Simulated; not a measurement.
# GaC (quartet): one geometry, many settings, part 2 of 2

Gaussian basis; the settings change from run to run. The steps go on from the part before.

### 8 BCCD on ROHF/STO-3G

in.yaml reads:

```yaml
crystal:
  periodic: [false, false, false]
  atoms:
    - {symbol: C, position_ang: [0.000000, 0.000000, 0.000000]}
    - {symbol: Ga, position_ang: [0.000000, 0.000000, 2.001600]}
basis:
  gaussian: {orbitals: STO-3G}
magnetization: {spin_polarized: false, initial_magnetization: 3}
correlation: {method: bccd, electrons: valence}
output: {forces: true}
```

Run with:

```
dft run in.yaml --threads 1 --pin off --events-out ev --progress --plain --max-ram 2393MiB
```

The log of the run:

```text
Functional definition: HF
  name "HF"
  cite "Fock, Z. Phys. 61, 126 (1930) doi:10.1007/BF01340294"
  parent pbe
  exchange = exact_x
  correlation = 0
236 factors; integrals over basis functions are off by at most 4.9e-5 eV
mean field evaluation 1: about -52735.9432 eV, gradient 7.9e0 eV
mean field evaluation 2: about -52735.9570 eV, gradient 7.9e0 eV
mean field evaluation 4: about -52736.5925 eV, gradient 5.1e0 eV
mean field evaluation 8: about -52736.9394 eV, gradient 5.4e0 eV
mean field evaluation 16: about -52740.2671 eV, gradient 2.9e0 eV
mean field evaluation 32: about -52736.9271 eV, gradient 5.4e0 eV
mean field evaluation 64: about -52736.8646 eV, gradient 2.3e-6 eV
mean field evaluation 96: about -52740.4763 eV, gradient 3.0e-1 eV
mean field evaluation 128: about -52740.4870 eV, gradient 1.5e-6 eV
mean field evaluation 160: about -52740.6207 eV, gradient 2.5e-2 eV
mean field evaluation 192: about -52739.4035 eV, gradient 4.7e0 eV
mean field evaluation 224: about -52740.6215 eV, gradient 1.4e-2 eV
mean field evaluation 256: about -52740.3745 eV, gradient 6.1e-1 eV
mean field evaluation 288: about -52740.6297 eV, gradient 1.3e-7 eV
mean field evaluation 320: about -52739.4196 eV, gradient 3.2e0 eV
mean field evaluation 352: about -52739.6580 eV, gradient 1.0e0 eV
mean field evaluation 384: about -52740.4280 eV, gradient 5.0e-3 eV
mean field evaluation 416: about -52740.3294 eV, gradient 3.8e-2 eV
mean field evaluation 448: about -52740.1408 eV, gradient 3.9e-1 eV
mean field evaluation 480: about -52739.0581 eV, gradient 3.2e-2 eV
mean field evaluation 512: about -52738.8025 eV, gradient 8.0e-4 eV
mean field evaluation 544: about -52737.8480 eV, gradient 7.0e0 eV
mean field evaluation 576: about -52737.8944 eV, gradient 4.0e-2 eV
mean field evaluation 608: about -52737.6507 eV, gradient 5.4e-1 eV
mean field evaluation 640: about -52738.8095 eV, gradient 9.8e0 eV
mean field evaluation 672: about -52740.1661 eV, gradient 5.0e0 eV
mean field evaluation 704: about -52740.2088 eV, gradient 2.6e0 eV
mean field evaluation 736: about -52736.1186 eV, gradient 7.6e0 eV
mean field evaluation 768: about -52738.8020 eV, gradient 2.3e0 eV
mean field evaluation 800: about -52738.9838 eV, gradient 3.9e0 eV
mean field evaluation 832: about -52732.7219 eV, gradient 1.3e1 eV
mean field evaluation 864: about -52739.7111 eV, gradient 5.3e-4 eV
mean field evaluation 896: about -52737.6366 eV, gradient 2.0e1 eV
mean field evaluation 928: about -52740.3255 eV, gradient 6.7e-3 eV
mean field evaluation 960: about -52740.1109 eV, gradient 1.2e-4 eV
mean field evaluation 992: about -52740.6207 eV, gradient 4.9e-3 eV
mean field evaluation 1024: about -52740.0032 eV, gradient 6.8e0 eV
mean field evaluation 1056: about -52738.8024 eV, gradient 3.5e-2 eV
mean field evaluation 1088: about -52738.7381 eV, gradient 8.4e-3 eV
mean field evaluation 1120: about -52737.8944 eV, gradient 1.5e-2 eV
mean field evaluation 1152: about -52737.5184 eV, gradient 6.9e-3 eV
mean field evaluation 1184: about -52740.4663 eV, gradient 3.8e-1 eV
mean field evaluation 1216: about -52740.6207 eV, gradient 3.9e-2 eV
mean field evaluation 1248: about -52739.7098 eV, gradient 2.1e-1 eV
mean field evaluation 1280: about -52739.6376 eV, gradient 3.0e-1 eV
mean field evaluation 1312: about -52739.7191 eV, gradient 9.7e-2 eV
mean field evaluation 1344: about -52739.0885 eV, gradient 1.8e0 eV
mean field evaluation 1376: about -52738.7434 eV, gradient 3.4e-1 eV
mean field evaluation 1408: about -52738.0798 eV, gradient 1.0e-2 eV
mean field evaluation 1440: about -52737.8869 eV, gradient 6.3e-1 eV
mean field evaluation 1472: about -52737.5186 eV, gradient 1.0e-1 eV
mean field evaluation 1504: about -52737.2596 eV, gradient 2.1e-4 eV
mean field evaluation 1536: about -52740.1457 eV, gradient 6.1e-2 eV
mean field evaluation 1568: about -52740.4307 eV, gradient 9.0e-2 eV
mean field evaluation 1600: about -52739.7111 eV, gradient 1.2e-2 eV
mean field evaluation 1632: about -52739.6843 eV, gradient 5.8e-1 eV
mean field evaluation 1664: about -52739.6590 eV, gradient 5.3e-2 eV
mean field evaluation 1696: about -52739.0581 eV, gradient 2.9e-2 eV
mean field evaluation 1728: about -52738.8024 eV, gradient 2.5e-2 eV
mean field evaluation 1760: about -52737.7945 eV, gradient 2.6e0 eV
mean field evaluation 1792: about -52737.8944 eV, gradient 7.2e-4 eV
mean field evaluation 1824: about -52737.5184 eV, gradient 3.1e-3 eV
mean field evaluation 1856: about -52740.6089 eV, gradient 3.2e-2 eV
mean field evaluation 1888: about -52738.7910 eV, gradient 3.2e-2 eV
mean field -52740.62974473 eV, -1938.1823942359 hartree, gradient 1.5e-8 eV, S^2 3.750000; 43 other end points of the search recorded, 0 dependent functions left out
mean field evaluation 1920: about -52737.9456 eV, gradient 1.4e-1 eV
mean field evaluation 1952: about -52741.2121 eV, gradient 8.1e-4 eV
mean field evaluation 1984: about -52737.9327 eV, gradient 1.7e-1 eV
mean field evaluation 2016: about -52741.1809 eV, gradient 1.8e0 eV
mean field evaluation 2048: about -52741.0201 eV, gradient 2.8e-2 eV
mean field evaluation 2080: about -52741.9707 eV, gradient 2.2e-2 eV
mean field evaluation 2112: about -52741.2019 eV, gradient 6.7e-1 eV
mean field evaluation 2144: about -52741.8810 eV, gradient 7.6e-1 eV
mean field evaluation 2176: about -52740.6501 eV, gradient 1.5e-1 eV
mean field evaluation 2208: about -52741.3219 eV, gradient 7.0e-2 eV
mean field evaluation 2240: about -52740.4744 eV, gradient 1.7e-1 eV
mean field evaluation 2272: about -52740.4870 eV, gradient 8.2e-10 eV
determinant -52740.62974473 eV, -1938.1823942359 hartree, with singles and doubles -52743.13801703 eV, -1938.2745715430 hartree
determinant -52740.62071960 eV, -1938.1820625688 hartree, with singles and doubles -52743.12226468 eV, -1938.2739926547 hartree
determinant -52740.48697301 eV, -1938.1771474719 hartree, with singles and doubles -52743.92916131 eV, -1938.3036455590 hartree
determinant -52740.48697300 eV, -1938.1771474718 hartree, with singles and doubles -52743.92916141 eV, -1938.3036455625 hartree
determinant -52740.47426389 eV, -1938.1766804206 hartree, with singles and doubles -52743.95171918 eV, -1938.3044745454 hartree
determinant -52740.42795693 eV, -1938.1749786712 hartree, with singles and doubles -52743.03969186 eV, -1938.2709581596 hartree
determinant -52740.42123559 eV, -1938.1747316665 hartree, with singles and doubles -52743.10373601 eV, -1938.2733117388 hartree
determinant -52740.33267008 eV, -1938.1714769441 hartree, with singles and doubles -52743.09842556 eV, -1938.2731165831 hartree
determinant -52740.32551677 eV, -1938.1712140646 hartree, with singles and doubles -52743.84998308 eV, -1938.3007358126 hartree
determinant -52740.28860708 eV, -1938.1698576585 hartree, with singles and doubles -52743.02767648 eV, -1938.2705166026 hartree
determinant -52740.14078100 eV, -1938.1644251504 hartree, with singles and doubles -52743.79020238 eV, -1938.2985389123 hartree
determinant -52740.11092262 eV, -1938.1633278751 hartree, with singles and doubles -52743.76319945 eV, -1938.2975465730 hartree
determinant -52739.74863739 eV, -1938.1500141386 hartree, with singles and doubles -52743.80385086 eV, -1938.2990404849 hartree
determinant -52739.74188917 eV, -1938.1497661459 hartree, with singles and doubles -52743.84571946 eV, -1938.3005791274 hartree
determinant -52739.74182299 eV, -1938.1497637140 hartree, with singles and doubles -52743.83984344 eV, -1938.3003631876 hartree
determinant -52739.71105861 eV, -1938.1486331440 hartree, with singles and doubles -52743.74654342 eV, -1938.2969344754 hartree
determinant -52739.06419398 eV, -1938.1248613070 hartree, with singles and doubles -52740.70355371 eV, -1938.1851066661 hartree
determinant -52739.05809772 eV, -1938.1246372738 hartree, with singles and doubles -52740.69505820 eV, -1938.1847944617 hartree
determinant -52738.80245066 eV, -1938.1152424174 hartree, with singles and doubles -52740.46716796 eV, -1938.1764196499 hartree
determinant -52738.73808407 eV, -1938.1128769892 hartree, with singles and doubles -52740.39333706 eV, -1938.1737064143 hartree
determinant -52738.67790703 eV, -1938.1106655236 hartree, with singles and doubles -52740.33900747 eV, -1938.1717098387 hartree
determinant -52738.07980571 eV, -1938.0886857053 hartree, with singles and doubles -52739.95084959 eV, -1938.1574452998 hartree
determinant -52737.89436780 eV, -1938.0818709879 hartree, with singles and doubles -52739.76813878 eV, -1938.1507308014 hartree
determinant -52737.51837245 eV, -1938.0680534136 hartree, with singles and doubles -52739.43246804 eV, -1938.1383951291 hartree
determinant -52737.49737262 eV, -1938.0672816840 hartree, with singles and doubles -52739.40275872 eV, -1938.1373033319 hartree
determinant -52737.37130024 eV, -1938.0626486098 hartree, with singles and doubles -52739.76902427 eV, -1938.1507633425 hartree
determinant -52737.25959533 eV, -1938.0585435298 hartree, with singles and doubles -52741.04605881 eV, -1938.1976934963 hartree
determinant -52737.25548954 eV, -1938.0583926451 hartree, with singles and doubles -52741.04556358 eV, -1938.1976752969 hartree
determinant -52736.86464679 eV, -1938.0440294388 hartree, with singles and doubles -52740.13886757 eV, -1938.1643548330 hartree
determinant -52740.48697301 eV, -1938.1771474719 hartree, with singles and doubles -52743.97016072 eV, -1938.3051522593 hartree
determinant -52740.48697300 eV, -1938.1771474718 hartree, with singles and doubles -52743.97016094 eV, -1938.3051522674 hartree
determinant -52740.47426389 eV, -1938.1766804206 hartree, with singles and doubles -52743.99423478 eV, -1938.3060369648 hartree
determinant -52740.32551677 eV, -1938.1712140646 hartree, with singles and doubles -52743.89677539 eV, -1938.3024553982 hartree
determinant -52740.14078100 eV, -1938.1644251504 hartree, with singles and doubles -52743.82514710 eV, -1938.2998231072 hartree
determinant -52740.11092262 eV, -1938.1633278751 hartree, with singles and doubles -52743.80097295 eV, -1938.2989347236 hartree
determinant -52739.74863739 eV, -1938.1500141386 hartree, with singles and doubles -52743.88107396 eV, -1938.3018783813 hartree
determinant -52739.74188917 eV, -1938.1497661459 hartree, with singles and doubles -52743.84780444 eV, -1938.3006557489 hartree
determinant -52739.74182299 eV, -1938.1497637140 hartree, with singles and doubles -52743.90939176 eV, -1938.3029190415 hartree
determinant -52739.71105861 eV, -1938.1486331440 hartree, with singles and doubles -52743.75304635 eV, -1938.2971734534 hartree
determinant -52740.12291248 eV, -1938.1637684945 hartree, with singles and doubles -52743.97727163 eV, -1938.3054135805 hartree
determinant -52740.12291248 eV, -1938.1637684945 hartree, with singles and doubles -52744.01441111 eV, -1938.3067784312 hartree
unrestricted determinant -52741.98064313 eV, -1938.2320388365 hartree, S^2 4.5426
10 core orbitals not correlated: weight in the atoms' cores, before any rotation towards them, 0.999 or more for the frozen orbitals, at most 0.001 for the correlated occupied ones
reference -52740.47426389 eV, -1938.1766804206 hartree; 10, 7 occupied and 3, 6 virtual orbitals, 236 factors
second order -2.25748632 eV of doubles, -0.04620391 eV of singles
cycle   1  -3.39257442 eV  change    1.3e-1 eV  update   8.6e-2
cycle   2  -3.49507097 eV  change   -1.0e-1 eV  update   2.9e-2
cycle   3  -3.49340455 eV  change    1.7e-3 eV  update   9.5e-3
cycle   4  -3.48427984 eV  change    9.1e-3 eV  update   6.0e-3
cycle   5  -3.48263597 eV  change    1.6e-3 eV  update   3.5e-3
cycle   6  -3.48114264 eV  change    1.5e-3 eV  update   2.2e-3
cycle   7  -3.47935164 eV  change    1.8e-3 eV  update   1.6e-3
cycle   8  -3.47757206 eV  change    1.8e-3 eV  update   1.0e-3
cycle   9  -3.47702694 eV  change    5.5e-4 eV  update   6.3e-4
cycle  10  -3.47706131 eV  change   -3.4e-5 eV  update   4.2e-4
cycle  11  -3.47738403 eV  change   -3.2e-4 eV  update   2.9e-4
cycle  12  -3.47741314 eV  change   -2.9e-5 eV  update   1.8e-4
cycle  13  -3.47757460 eV  change   -1.6e-4 eV  update   1.1e-4
cycle  14  -3.47756092 eV  change    1.4e-5 eV  update   5.7e-5
cycle  15  -3.47759780 eV  change   -3.7e-5 eV  update   3.4e-5
cycle  16  -3.47762439 eV  change   -2.7e-5 eV  update   2.1e-5
cycle  17  -3.47762620 eV  change   -1.8e-6 eV  update   1.6e-5
cycle  18  -3.47763760 eV  change   -1.1e-5 eV  update   1.3e-5
cycle  19  -3.47764493 eV  change   -7.3e-6 eV  update   1.1e-5
cycle  20  -3.47765413 eV  change   -9.2e-6 eV  update   8.6e-6
cycle  21  -3.47766370 eV  change   -9.6e-6 eV  update   6.9e-6
cycle  22  -3.47766360 eV  change    9.8e-8 eV  update   4.7e-6
cycle  23  -3.47766723 eV  change   -3.6e-6 eV  update   3.5e-6
cycle  24  -3.47766773 eV  change   -5.1e-7 eV  update   2.9e-6
cycle  25  -3.47767082 eV  change   -3.1e-6 eV  update   2.4e-6
cycle  26  -3.47767242 eV  change   -1.6e-6 eV  update   2.0e-6
WARN: the results are in doubt because among natural orbitals full CI differs from the method by -0.200 eV
the calculation of the forces begins
Total energy: -52743.95193632 eV, -1938.3044825250 hartree
Atom 0 at     0.000000     0.000000     0.000000 Å, force    -0.000000     0.000000     3.906929 eV/Å
Atom 1 at     0.000000     0.000000     2.001600 Å, force     0.000000    -0.000000    -3.906929 eV/Å
Dipole moment:     0.000000    -0.000000    -0.194307 e Å
In doubt: among natural orbitals full CI differs from the method by -0.200 eV
```

Wall time 20 s (1 thread of Arm Neoverse N1, shared host).

From the report: correlation -3.4777 eV; largest double amplitude 0.26. The program marks this result as in doubt; its last lines say why.

### 9 CCSD on UHF/aug-cc-pVDZ

in.yaml reads:

```yaml
crystal:
  periodic: [false, false, false]
  atoms:
    - {symbol: C, position_ang: [0.000000, 0.000000, 0.000000]}
    - {symbol: Ga, position_ang: [0.000000, 0.000000, 2.001600]}
basis:
  gaussian: {orbitals: aug-cc-pVDZ}
magnetization: {spin_polarized: true, initial_magnetization: 3}
correlation: {method: ccsd, electrons: outside_noble_gas, diis_vectors: 12}
accuracy: high
```

Launched as before.

The log of the run:

```text
Functional definition: HF
  name "HF"
  cite "Fock, Z. Phys. 61, 126 (1930) doi:10.1007/BF01340294"
  parent pbe
  exchange = exact_x
  correlation = 0
1067 factors; integrals over basis functions are off by at most 4.0e-9 eV
mean field evaluation 1: about -53359.0305 eV, gradient 1.1e1 eV
mean field evaluation 2: about -53359.0463 eV, gradient 1.1e1 eV
mean field evaluation 4: about -53360.3209 eV, gradient 1.7e0 eV
mean field evaluation 8: about -53360.4746 eV, gradient 2.8e-1 eV
mean field evaluation 16: about -53360.4786 eV, gradient 2.9e-8 eV
mean field evaluation 32: about -53359.3024 eV, gradient 4.8e0 eV
mean field evaluation 64: about -53355.8145 eV, gradient 7.4e0 eV
mean field evaluation 96: about -53357.1498 eV, gradient 7.6e-3 eV
mean field evaluation 128: about -53356.9973 eV, gradient 6.8e-2 eV
mean field evaluation 160: about -53355.7242 eV, gradient 1.1e0 eV
mean field evaluation 192: about -53356.9236 eV, gradient 4.4e-1 eV
mean field -53360.47856941 eV, -1960.9614183944 hartree, gradient 3.0e-8 eV, S^2 3.761345; 8 other end points of the search recorded, 0 dependent functions left out
determinant -53360.47856941 eV, -1960.9614183944 hartree, with singles and doubles -53364.25814481 eV, -1961.1003152284 hartree
determinant -53357.14979995 eV, -1960.8390883730 hartree, with singles and doubles -53360.87072651 eV, -1960.9758299020 hartree
determinant -53356.99743953 eV, -1960.8334892308 hartree, with singles and doubles -53361.04208683 eV, -1960.9821272777 hartree
15 core orbitals not correlated: weight in the atoms' cores, before any rotation towards them, 0.993 or more for the frozen orbitals, at most 0.006 for the correlated occupied ones
reference -53360.47856941 eV, -1960.9614183944 hartree; 5, 2 occupied and 39, 42 virtual orbitals, 1067 factors
second order -2.95381640 eV of doubles, -0.00000000 eV of singles
cycle   1  -3.78144430 eV  change   -1.5e-1 eV  update   2.3e-2
cycle   2  -3.79522373 eV  change   -1.4e-2 eV  update   8.1e-3
cycle   3  -3.80273246 eV  change   -7.5e-3 eV  update   4.1e-3
cycle   4  -3.80693672 eV  change   -4.2e-3 eV  update   2.2e-3
cycle   5  -3.80866584 eV  change   -1.7e-3 eV  update   1.1e-3
cycle   6  -3.80961775 eV  change   -9.5e-4 eV  update   5.3e-4
cycle   7  -3.80991866 eV  change   -3.0e-4 eV  update   2.3e-4
cycle   8  -3.81001296 eV  change   -9.4e-5 eV  update   9.1e-5
cycle   9  -3.81004589 eV  change   -3.3e-5 eV  update   3.4e-5
cycle  10  -3.81005532 eV  change   -9.4e-6 eV  update   1.2e-5
cycle  11  -3.81005605 eV  change   -7.3e-7 eV  update   4.0e-6
cycle  12  -3.81005539 eV  change    6.6e-7 eV  update   1.6e-6
cycle  13  -3.81005507 eV  change    3.2e-7 eV  update   7.5e-7
cycle  14  -3.81005520 eV  change   -1.3e-7 eV  update   3.1e-7
cycle  15  -3.81005533 eV  change   -1.3e-7 eV  update   1.4e-7
cycle  16  -3.81005535 eV  change   -2.0e-8 eV  update   7.9e-8
cycle  17  -3.81005531 eV  change    3.6e-8 eV  update   4.4e-8
cycle  18  -3.81005534 eV  change   -2.7e-8 eV  update   8.2e-8
cycle  19  -3.81005531 eV  change    2.2e-8 eV  update   3.2e-8
cycle  20  -3.81005531 eV  change    5.2e-9 eV  update   1.2e-8
cycle  21  -3.81005531 eV  change    3.0e-9 eV  update   4.6e-9
cycle  22  -3.81005531 eV  change  -2.5e-10 eV  update   1.7e-9
cycle  23  -3.81005531 eV  change  -1.0e-10 eV  update  6.8e-10
Total energy: -53364.28862472 eV, -1961.1014353444 hartree
```

Wall time 12 s (1 thread of Arm Neoverse N1, shared host).

From the report: ⟨S²⟩ of the determinant 3.761 (pure quartet: 3.75); correlation -3.8101 eV; T1 0.044; largest double amplitude 0.05.

### 10 The runs in one table

 † marks a result that the program doubts.

```
                   level         correlated  functions  energy (eV)    time
             HF/def2-SVP                            46  -53353.4460  0.63 s
MRCISD+Q(5,4)/def2-SVP †  outside noble gas         46  -53357.1236   2.5 s
BCCD on ROHF/aug-cc-pVDZ  outside noble gas         59  -53364.2662     6 s
 MP2 on ROHF/aug-cc-pVDZ  outside noble gas         59  -53363.4050   3.6 s
 MP2 on ROHF/aug-cc-pVDZ  outside noble gas         59  -53363.4050   5.5 s
      CCSD on UHF/6-31G*                all         50  -53363.1102    42 s
   BCCD on ROHF/STO-3G †            valence         23  -52743.9519    20 s
 CCSD on UHF/aug-cc-pVDZ  outside noble gas         59  -53364.2886    12 s
```

### 11 What came out

This closing draws on all 2 parts.

| quantity | value |
| --- | --- |
| runs | 8 |
| quickest | HF/def2-SVP, 0.63 s |
| slowest | CCSD on UHF/6-31G*, 42 s |

Total energies in different bases, with other cores or another treatment of relativity can't be set against each other. CCSD on UHF/6-31G* took 66 times as long as HF/def2-SVP; the jobs differ in more than the method.
